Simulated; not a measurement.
# In2Pt: response to strain

Aim: deform In2Pt (zz strain of +2 %) and compute stress, forces and field gradients with LAPW, PAW and all-electron datasets made for the crystal.

Computed with an electronic-structure code (DFT PBEsol, scalar-relativistic, unless a step's input says otherwise).

**1. The starting structure**

It takes space group Fm-3m (No. 225, cubic). The conventional cell has a = 6.364 Å, b = 6.364 Å, c = 6.364 Å, α = 90.00°, β = 90.00°, γ = 90.00°. In (site symmetry -43m) is surrounded by 4 Pt at 2.76 Å. Around Pt (site symmetry m-3m) lie 8 In at 2.76 Å.

As a file:

```cif
data_structure
_symmetry_space_group_name_H-M 'Fm-3m'
_symmetry_Int_Tables_number 225
_cell_length_a 6.3640
_cell_length_b 6.3640
_cell_length_c 6.3640
_cell_angle_alpha 90.000
_cell_angle_beta 90.000
_cell_angle_gamma 90.000
_cell_volume 257.75
loop_
_atom_site_label
_atom_site_type_symbol
_atom_site_symmetry_multiplicity
_atom_site_Wyckoff_symbol
_atom_site_fract_x
_atom_site_fract_y
_atom_site_fract_z
_atom_site_occupancy
In1 In 8 c 0.25000 0.75000 0.75000 1
Pt1 Pt 4 a 0.00000 0.00000 0.00000 1
```

The file gives the conventional cell by its symmetry; the runs use the cell typed in the input.

Atoms are numbered in the order of the input: In1, In2, Pt3.

**2. After the deformation**

Space group Fm-3m before, I4/mmm after.

**3. Full-potential LAPW**

Contents of input.yaml:

```yaml
crystal:
  lattice:
    - [0.0, 3.182, 3.24564]
    - [3.182, 0.0, 3.24564]
    - [3.182, 3.182, 0.0]
  atoms:
    - { symbol: In, position: [0.25, 0.25, 0.25] }
    - { symbol: In, position: [0.75, 0.75, 0.75] }
    - { symbol: Pt, position: [0.0, 0.0, 0.0] }
kpoints:
  mp_grid: { grid: [11, 11, 11] }
  band_path:
    path:
      - [0.0, 0.0, 0.0]
      - [0.0, 0.5, 0.5]
      - [0.25, 0.75, 0.5]
      - [0.0, 0.5, 0.0]
      - [0.0, 0.0, 0.0]
      - [0.5, 0.5, 0.0]
      - [0.3701460977, 0.6298539023, 0.0]
      - [-0.3701460977, 0.3701460977, 0.0]
      - [0.0, 0.0, 0.0]
    npoints: 5
scf:
  occupations: { method: fermi_dirac, width: 0.08 }
hamiltonian:
  xc: pbesol
  pseudopotentials: { kind: all_electron, lapw: { basis_error: 0.001 } }
output:
  forces: true
  stress: true
  eigenvalues: true
```

The run is started by

```sh
> dft run input.yaml --threads 1 --pin off --max-ram 4096MiB --backend cpu --events-out ev --progress --plain --runs-dir out
```

Standard output:

```text
LAPW: plane waves up to 8.375 Å⁻¹, error target 1.0e-3 eV per atom; small_component_spin mean_spin; In in spheres of 1.381 Å, 21 of its electrons in bands, Dirac shells []; Pt in spheres of 1.393 Å, 42 of its electrons in bands, Dirac shells []
Engine: dft
Pseudopotentials: kind: all_electron
Pseudopotential: In, LAPW, valence charge 21, Koelling and Harmon's equation, gaussian nucleus
Pseudopotential: Pt, LAPW, valence charge 42, Koelling and Harmon's equation, gaussian nucleus
Functional definition: PBEsol
  exchange = pbesol_x
  correlation = pbesol_c
Crystal: 3 atoms, lattice volume = 65.725 Å³
Basis set: ecut = 267.23169253831486 eV, 641 PW (Γ), FFT grids on a1−a2, a2, a3, exchange–correlation at level 2
Bands: 51, of which v1, the nominal top of the filled ones, is band 42 counted from 1 (41 counted from 0)
Symmetry: 16 space group operations
Space group: I4/mmm (ITA 139), of the structure as read, at distance tolerance 4.0e-5 Å
k-points: 126 of 1331
Non-local potential: In, projectors of the file, none
Non-local potential: Pt, projectors of the file, none
Initial density: superposition of atomic densities (chi_scale 0.1, normalization cell, long waves kept (reshape's long-wave potential 0.00 eV rms))
Initial wavefunctions: plane waves of lowest kinetic energy (no species holds an atomic orbital)
Functional: x = pbesol(κ = 0.804, μ = 0.12345679012345678), c = pbesol(β = 0.046)
iter 1 solved again at ethr=2.30e-4 eV; its pass at ethr=1.00e-1 eV (dr2=1.93e-1 eV) is discarded
SCF iter   1: F=—  HF=-820767.064950 eV  |F-HF|=—  |Δ(HF+E_count)|=         —  Δρ=2.01e-2  dr2=1.94e-1  ethr=2.30e-4  ⟨swp⟩=2.9  Hψ=40836  notcnv=0
preconditioner: auto → LDOS  [metal: Δε(μ)=0.051 eV  Ē_g=15.991 eV  σ=0.080 eV  W_gap=0.16  n_scr=26 (ndim 8)  ℏωp=27.5 eV  f_vac=0.095  D(μ)=1.27/eV (n_scr^D=8)  β→1.0]
iter 2 solved again at ethr=1.91e-5 eV; its pass at ethr=2.30e-4 eV (dr2=1.60e-2 eV) is discarded
SCF iter   2: F=—  HF=-820766.967325 eV  |F-HF|=—  |Δ(HF+E_count)|=   9.76e-2  Δρ=4.00e-3  dr2=1.60e-2  ethr=1.91e-5  ⟨swp⟩=2.0  Hψ=32793  notcnv=0
SCF iter   3: F=—  HF=-820766.733655 eV  |F-HF|=—  |Δ(HF+E_count)|=   2.34e-1  Δρ=3.13e-3  dr2=4.87e-3  ethr=1.91e-5  ⟨swp⟩=3.0  Hψ=21732  notcnv=0
SCF iter   4: F=—  HF=-820766.716605 eV  |F-HF|=—  |Δ(HF+E_count)|=         —  Δρ=1.17e-3  dr2=5.67e-4  ethr=5.80e-6  ⟨swp⟩=2.0  Hψ=18408  notcnv=0
the basis was enlarged: its passes take 207.8 KiB over the memory plan, 1 of 1 planned eigensolver slots
SCF iter   5: F=—  HF=-820766.716394 eV  |F-HF|=—  |Δ(HF+E_count)|=   2.11e-4  Δρ=2.76e-4  dr2=3.24e-5  ethr=6.75e-7  ⟨swp⟩=2.0  Hψ=18408  notcnv=0
SCF iter   6: F=—  HF=-820766.716423 eV  |F-HF|=—  |Δ(HF+E_count)|=   2.95e-5  Δρ=3.73e-5  dr2=8.27e-7  ethr=3.85e-8  ⟨swp⟩=2.5  Hψ=18493  notcnv=0
SCF iter   7: F=—  HF=-820766.716423 eV  |F-HF|=—  |Δ(HF+E_count)|=   9.53e-7  Δρ=1.16e-5  dr2=5.78e-8  ethr=9.84e-10  ⟨swp⟩=2.5  Hψ=18477  notcnv=0
SCF iter   8: F=-820766.716422 eV  HF=-820766.716422 eV  |F-HF|=4.66e-10  |Δ(HF+E_count)|=   5.62e-8  Δρ=4.01e-6  dr2=6.51e-9  ethr=6.88e-11  ⟨swp⟩=3.0  Hψ=18785  notcnv=0
SCF 1 converged in 8 iterations: F = -820766.716422 eV  dr2 = 6.51e-9
NSCF: frozen V_eff on 41 k-points
SCF converged after 8 iterations
Free energy (F): -820766.716422 eV
Harris-Foulkes:  -820766.716422 eV  (|F-HF|=4.66e-10)
Internal energy: -820766.690545 eV  (E = F + TS)
E sigma→0 (E₀):  -820766.703484 eV
Entropy (-TS):   -0.025878 eV (-8.626 meV/atom)
Fermi energy:    16.959781 eV
--- Per-component energies (eV) ---
  E_band       = -4739.321320
  E_kinetic    = 904472.727026
  E_xc         = -18114.485951
  E_electrostatic = -1707124.931621  (all electrons and nuclei)
  E_smearing   = -0.025878  (= −TS)
  E_closure    = 0.000000  (closes the sum)
  E_atoms      = -820752.372726  (free atoms, spherical and without spin; not in F)
  Σ components = -820766.716422   (vs F -820766.716422, Δ=0.00e0)
  Basis errors (estimates in eV, not in F): energy 3.5e-4 per atom: plane waves 3.1e-4 (1.7e-4 summed), levels above the bands 2.0e-56, relativity 3.4e-8, radial functions 4.0e-5, core shells 2.0e-7; eigenvalues (radial functions only) 1.6e-6; not estimated: angular momenta, meshes, grids; target (lapw.basis_error) 1.0e-3; muffin-tin radii In 1.381 Å, Pt 1.393 Å
--- Forces (eV/Å), atoms counted from 1 ---
  atom   1  In     0.00000000    -0.00000000     0.00000000
  atom   2  In    -0.00000000     0.00000000     0.00000000
  atom   3  Pt    -0.00000000     0.00000000     0.00000000
  max |Σ_I F_I| component: 2.76e-30 eV/Å
--- Stress (GPa, compression-positive) ---
       -1.185826       0.000000       0.000000
        0.000000      -1.185826       0.000000
        0.000000       0.000000      -2.294988
  P = ⅓ Tr σ = -1.5555 GPa (-15.555 kbar)
--- Band table (eV; the first three rows and the last of 126) ---
  k-point 0: bands = ["-285.9217", "-285.9217", "-285.9174", "-285.8902", "-285.8870", "-98.0916", "-98.0907", "-81.3223", "-56.6211", "-56.6211", "-56.6167", "-56.6141", "-56.6141", "-56.6119", "-49.8828", "-49.8605", "-49.8595", "-49.8595", "-49.8434", "-49.8401", "-49.8401", "-35.5378", "-35.5225", "-35.5225", "2.3108", "2.3453", "2.4937", "2.5158", "2.5158", "2.8163", "2.8163", "2.8298", "3.0345", "3.0561", "7.1498", "12.8245", "12.8245", "12.8486", "14.1654", "14.2091", "17.8779", "21.2621", "21.2621", "21.4607", "21.5172", "21.7470", "21.7470", "22.5476", "22.7813", "23.0932", "23.0932"]
  k-point 1: bands = ["-285.9217", "-285.9217", "-285.9174", "-285.8902", "-285.8870", "-98.0916", "-98.0907", "-81.3223", "-56.6210", "-56.6210", "-56.6166", "-56.6142", "-56.6142", "-56.6120", "-49.8828", "-49.8605", "-49.8595", "-49.8595", "-49.8434", "-49.8401", "-49.8401", "-35.5378", "-35.5225", "-35.5225", "2.3251", "2.3589", "2.4979", "2.5179", "2.5221", "2.8108", "2.8130", "2.8250", "3.0196", "3.0395", "7.2538", "12.6962", "12.8670", "12.8818", "14.1454", "14.1883", "17.9047", "19.8418", "20.7098", "20.7265", "21.9122", "22.1847", "22.2116", "22.6300", "23.0836", "23.1685", "24.1153"]
  k-point 2: bands = ["-285.9217", "-285.9217", "-285.9174", "-285.8902", "-285.8870", "-98.0915", "-98.0907", "-81.3223", "-56.6206", "-56.6205", "-56.6163", "-56.6147", "-56.6146", "-56.6123", "-49.8828", "-49.8605", "-49.8595", "-49.8595", "-49.8434", "-49.8401", "-49.8401", "-35.5379", "-35.5226", "-35.5225", "2.3671", "2.3986", "2.5067", "2.5317", "2.5403", "2.7943", "2.7990", "2.8108", "2.9764", "2.9917", "7.5620", "12.3537", "12.9793", "12.9861", "14.1024", "14.1418", "17.2502", "19.1164", "19.9551", "20.0021", "21.7447", "22.2048", "22.2741", "22.7515", "23.7487", "23.7936", "26.3085"]
  k-point 125: bands = ["-285.9217", "-285.9217", "-285.9174", "-285.8902", "-285.8870", "-98.0913", "-98.0909", "-81.3223", "-56.6214", "-56.6214", "-56.6178", "-56.6138", "-56.6138", "-56.6108", "-49.8828", "-49.8605", "-49.8595", "-49.8595", "-49.8434", "-49.8401", "-49.8401", "-35.5385", "-35.5225", "-35.5225", "2.3773", "2.4044", "2.5725", "2.6547", "2.6561", "2.7028", "2.7072", "2.7114", "2.8535", "3.0312", "10.8612", "11.4967", "11.6462", "13.9577", "14.0223", "14.1179", "14.2236", "15.4077", "15.6835", "18.8014", "20.7832", "26.2870", "26.3486", "27.6378", "27.7864", "28.8236", "29.0725"]
```

It took 62 s on 1 thread of Intel Xeon 6975P-C (Granite Rapids), shared host; peak memory 1 GiB.

In short: pressure -1.56 GPa; no gap.

**4. PAW on the default files**

Contents of input.yaml:

```yaml
crystal:
  lattice:
    - [0.0, 3.182, 3.24564]
    - [3.182, 0.0, 3.24564]
    - [3.182, 3.182, 0.0]
  atoms:
    - { symbol: In, position: [0.25, 0.25, 0.25] }
    - { symbol: In, position: [0.75, 0.75, 0.75] }
    - { symbol: Pt, position: [0.0, 0.0, 0.0] }
kpoints:
  mp_grid: { grid: [11, 11, 11] }
scf:
  occupations: { method: fermi_dirac, width: 0.08 }
hamiltonian:
  xc: pbesol
  pseudopotentials: { kind: paw }
output:
  forces: true
  stress: true
  eigenvalues: true
  efg: { contact_densities: true }
```

The run is started by

```sh
> dft run input.yaml --threads 1 --pin off --max-ram 4096MiB --backend cpu --events-out ev --progress --plain --runs-dir out
```

Standard output:

```text
In, Pt: output.efg is read without spin–orbit coupling, which moves field gradients at and beside such atoms by some per cent and up to a factor of two; PAW files take it under magnetization.noncollinear and magnetization.spin_orbit
Engine: dft
Pseudopotentials: kind: paw
Pseudopotential: In, paw, valence charge 13, recommended cutoff 420 eV (normal)
Pseudopotential: Pt, paw, valence charge 18, recommended cutoff 420 eV (normal)
Functional definition: PBEsol
  exchange = pbesol_x
  correlation = pbesol_c
Crystal: 3 atoms, lattice volume = 65.725 Å³
Basis set: ecut = 420 eV, 1267 PW (Γ), exchange–correlation on 64×64×64 points (8 copies of the dense FFT grid, shifted against one another)
Bands: 27, of which v1, the nominal top of the filled ones, is band 22 counted from 1 (21 counted from 0)
Symmetry: 16 space group operations
Space group: I4/mmm (ITA 139), of the structure as read, at distance tolerance 4.0e-5 Å
k-points: 126 of 1331
Non-local potential: In, projectors of the file, l = 0: 2, l = 1: 2, l = 2: 2, l = 3: 2
Non-local potential: Pt, projectors of the file, l = 0: 3, l = 1: 2, l = 2: 2, l = 3: 1
PAW form: soft (Blöchl's): semilocal exchange-correlation on the pseudo side does not see the compensation charge
PAW frozen core: In, regenerated for the run's functional, and the local potential with it (the file was generated under x = pbe(κ = 0.804, μ = 0.2195149727645171), c = pbe(β = 0.06672455060314922))
PAW frozen core: Pt, regenerated for the run's functional, and the local potential with it (the file was generated under x = pbe(κ = 0.804, μ = 0.2195149727645171), c = pbe(β = 0.06672455060314922))
PAW one-centre angular grid: In, 590 points (default); XC on 64 Gauss nodes
PAW one-centre angular grid: Pt, 590 points (default); XC on 64 Gauss nodes
Initial density: superposition of atomic densities (neutral atoms: chi_scale 0, normalization atom), corrected by the library's trained network
Initial wavefunctions: pseudopotential atomic-orbital guess
Functional: x = pbesol(κ = 0.804, μ = 0.12345679012345678), c = pbesol(β = 0.046)
SCF iter   1: F=—  HF=-23436.089968 eV  |F-HF|=—  |Δ(HF+E_count)|=         —  Δρ=4.70e-3  dr2=1.32e-2  ethr=1.77e-3  ⟨swp⟩=6.2  Hψ=14192  notcnv=0
preconditioner: auto → LDOS  [metal: Δε(μ)=0.015 eV  Ē_g=13.900 eV  σ=0.080 eV  W_gap=0.05  n_scr=14 (ndim 8)  ℏωp=27.5 eV  f_vac=0.035  D(μ)=1.24/eV (n_scr^D=8)  β→1.0]
SCF iter   2: F=—  HF=-23436.089316 eV  |F-HF|=—  |Δ(HF+E_count)|=   6.52e-4  Δρ=3.75e-3  dr2=7.46e-3  ethr=2.99e-5  ⟨swp⟩=2.0  Hψ=7282  notcnv=0  defer=22
SCF iter   3: F=—  HF=-23436.086291 eV  |F-HF|=—  |Δ(HF+E_count)|=   3.02e-3  Δρ=2.38e-4  dr2=2.18e-5  ethr=1.70e-5  ⟨swp⟩=2.0  Hψ=5621  notcnv=0  defer=22
SCF iter   4: F=—  HF=-23436.086295 eV  |F-HF|=—  |Δ(HF+E_count)|=   3.62e-6  Δρ=3.82e-5  dr2=1.20e-6  ethr=4.95e-8  ⟨swp⟩=2.1  Hψ=5743  notcnv=0  defer=22
iter 5 did not close the SCF: its close was put off for the readings that it lacked (scf_convergence_deferred on its scf_iter line)
SCF iter   5: F=-23436.086295 eV  HF=-23436.086295 eV  |F-HF|=2.08e-9  |Δ(HF+E_count)|=   1.27e-7  Δρ=1.09e-5  dr2=5.25e-8  ethr=2.72e-9  ⟨swp⟩=2.6  Hψ=5937  notcnv=0  defer=22
SCF iter   6: F=-23436.086295 eV  HF=-23436.086295 eV  |F-HF|=6.69e-10  |Δ(HF+E_count)|=   1.20e-8  Δρ=1.25e-6  dr2=9.29e-10  ethr=1.19e-10  ⟨swp⟩=3.1  Hψ=12432  notcnv=0
SCF 1 converged in 6 iterations: F = -23436.086295 eV  dr2 = 9.29e-10
SCF converged after 6 iterations
Free energy (F): -23436.086295 eV
Harris-Foulkes:  -23436.086295 eV  (|F-HF|=6.69e-10)
Internal energy: -23436.060414 eV  (E = F + TS)
E sigma→0 (E₀):  -23436.073354 eV
Entropy (-TS):   -0.025881 eV (-8.627 meV/atom)
Fermi energy:    13.074517 eV
--- Per-component energies (eV) ---
  E_band       = -281.523175
  E_kinetic    = 1127.334590
  E_local      = -4375.943760  (includes V_loc(G=0)·N_el)
  E_nonlocal   = 939.553883
  E_hartree    = 1715.245525
  E_xc         = -688.300922
  E_vxc        = -503.627805  (∫ρ·V_xc dr)
  E_paw        = -17485.848122  (= ΣΔE_a)
  E_vpaw       = -899.331962  (= ΣTr[D̂ρ^β])
  E_aug_tail   = 0.000230  (compensation charges beyond the density's cutoff)
  E_ewald      = -4668.860623
  E_core_change = 0.758786  (= ΣΔE_core)
  E_smearing   = -0.025881  (= −TS)
  E_closure    = -0.000000  (closes the sum)
  Σ components = -23436.086295   (vs F -23436.086295, Δ=0.00e0)
--- Forces (eV/Å), atoms counted from 1 ---
  atom   1  In     0.00000000     0.00000000     0.00000000
  atom   2  In     0.00000000     0.00000000     0.00000000
  atom   3  Pt    -0.00000000     0.00000000    -0.00000000
  max |Σ_I F_I| component: 1.11e-16 eV/Å
--- Stress (GPa, compression-positive) ---
       -1.201557       0.000000       0.000000
        0.000000      -1.201557       0.000000
        0.000000       0.000000      -2.310665
  P = ⅓ Tr σ = -1.5713 GPa (-15.713 kbar)
--- PAW observables at the nuclei: V_zz in 10²¹ V/m², potentials from the cell's mean, atoms counted from 1 ---
  atom   1  In V_zz =    +0.086128   η = 0.0000   by run symmetry: allowed
            electrostatic potential = -7943.956983 V   contact ρ = 1131359.475268 e/Å³
  atom   2  In V_zz =    +0.086128   η = 0.0000   by run symmetry: allowed
            electrostatic potential = -7943.956983 V   contact ρ = 1131359.475268 e/Å³
  atom   3  Pt V_zz =    -0.296603   η = 0.0000   by run symmetry: allowed
            electrostatic potential = -16117.577077 V   contact ρ = 12069451.171983 e/Å³
--- Band table (eV; the first three rows and the last of 126) ---
  k-point 0: bands = ["-85.2152", "-39.4315", "-39.4153", "-39.4153", "-1.5746", "-1.5395", "-1.3916", "-1.3691", "-1.3691", "-1.0686", "-1.0686", "-1.0555", "-0.8502", "-0.8292", "3.2651", "8.9384", "8.9384", "8.9628", "10.2795", "10.3235", "13.9937", "17.3759", "17.3759", "17.5767", "17.6314", "17.8632", "17.8632"]
  k-point 1: bands = ["-85.2152", "-39.4315", "-39.4154", "-39.4154", "-1.5602", "-1.5259", "-1.3874", "-1.3670", "-1.3629", "-1.0741", "-1.0719", "-1.0603", "-0.8651", "-0.8458", "3.3691", "8.8102", "8.9809", "8.9959", "10.2595", "10.3028", "14.0202", "15.9571", "16.8244", "16.8415", "18.0275", "18.3000", "18.3274"]
  k-point 2: bands = ["-85.2152", "-39.4316", "-39.4155", "-39.4154", "-1.5183", "-1.4862", "-1.3785", "-1.3533", "-1.3446", "-1.0905", "-1.0859", "-1.0744", "-0.9083", "-0.8936", "3.6773", "8.4681", "9.0932", "9.1003", "10.2165", "10.2563", "13.3650", "15.2322", "16.0702", "16.1170", "17.8601", "18.3199", "18.3889"]
  k-point 125: bands = ["-85.2152", "-39.4322", "-39.4154", "-39.4154", "-1.5080", "-1.4810", "-1.3123", "-1.2302", "-1.2287", "-1.1820", "-1.1776", "-1.1733", "-1.0316", "-0.8540", "6.9762", "7.6119", "7.7611", "10.0716", "10.1361", "10.2326", "10.3383", "11.5224", "11.7984", "14.9154", "16.8982", "22.4009", "22.4624"]
```

Run time: 8.9 s. Hardware: 1 thread of Intel Xeon 6975P-C (Granite Rapids), shared host; peak memory 0.59 GiB.

This run gives: pressure -1.57 GPa; no gap; Vzz In1 0.09 (η = 0.00), Pt3 -0.30 (η = 0.00) (10²¹ V/m²).

(Continued in part 2 of 2.)
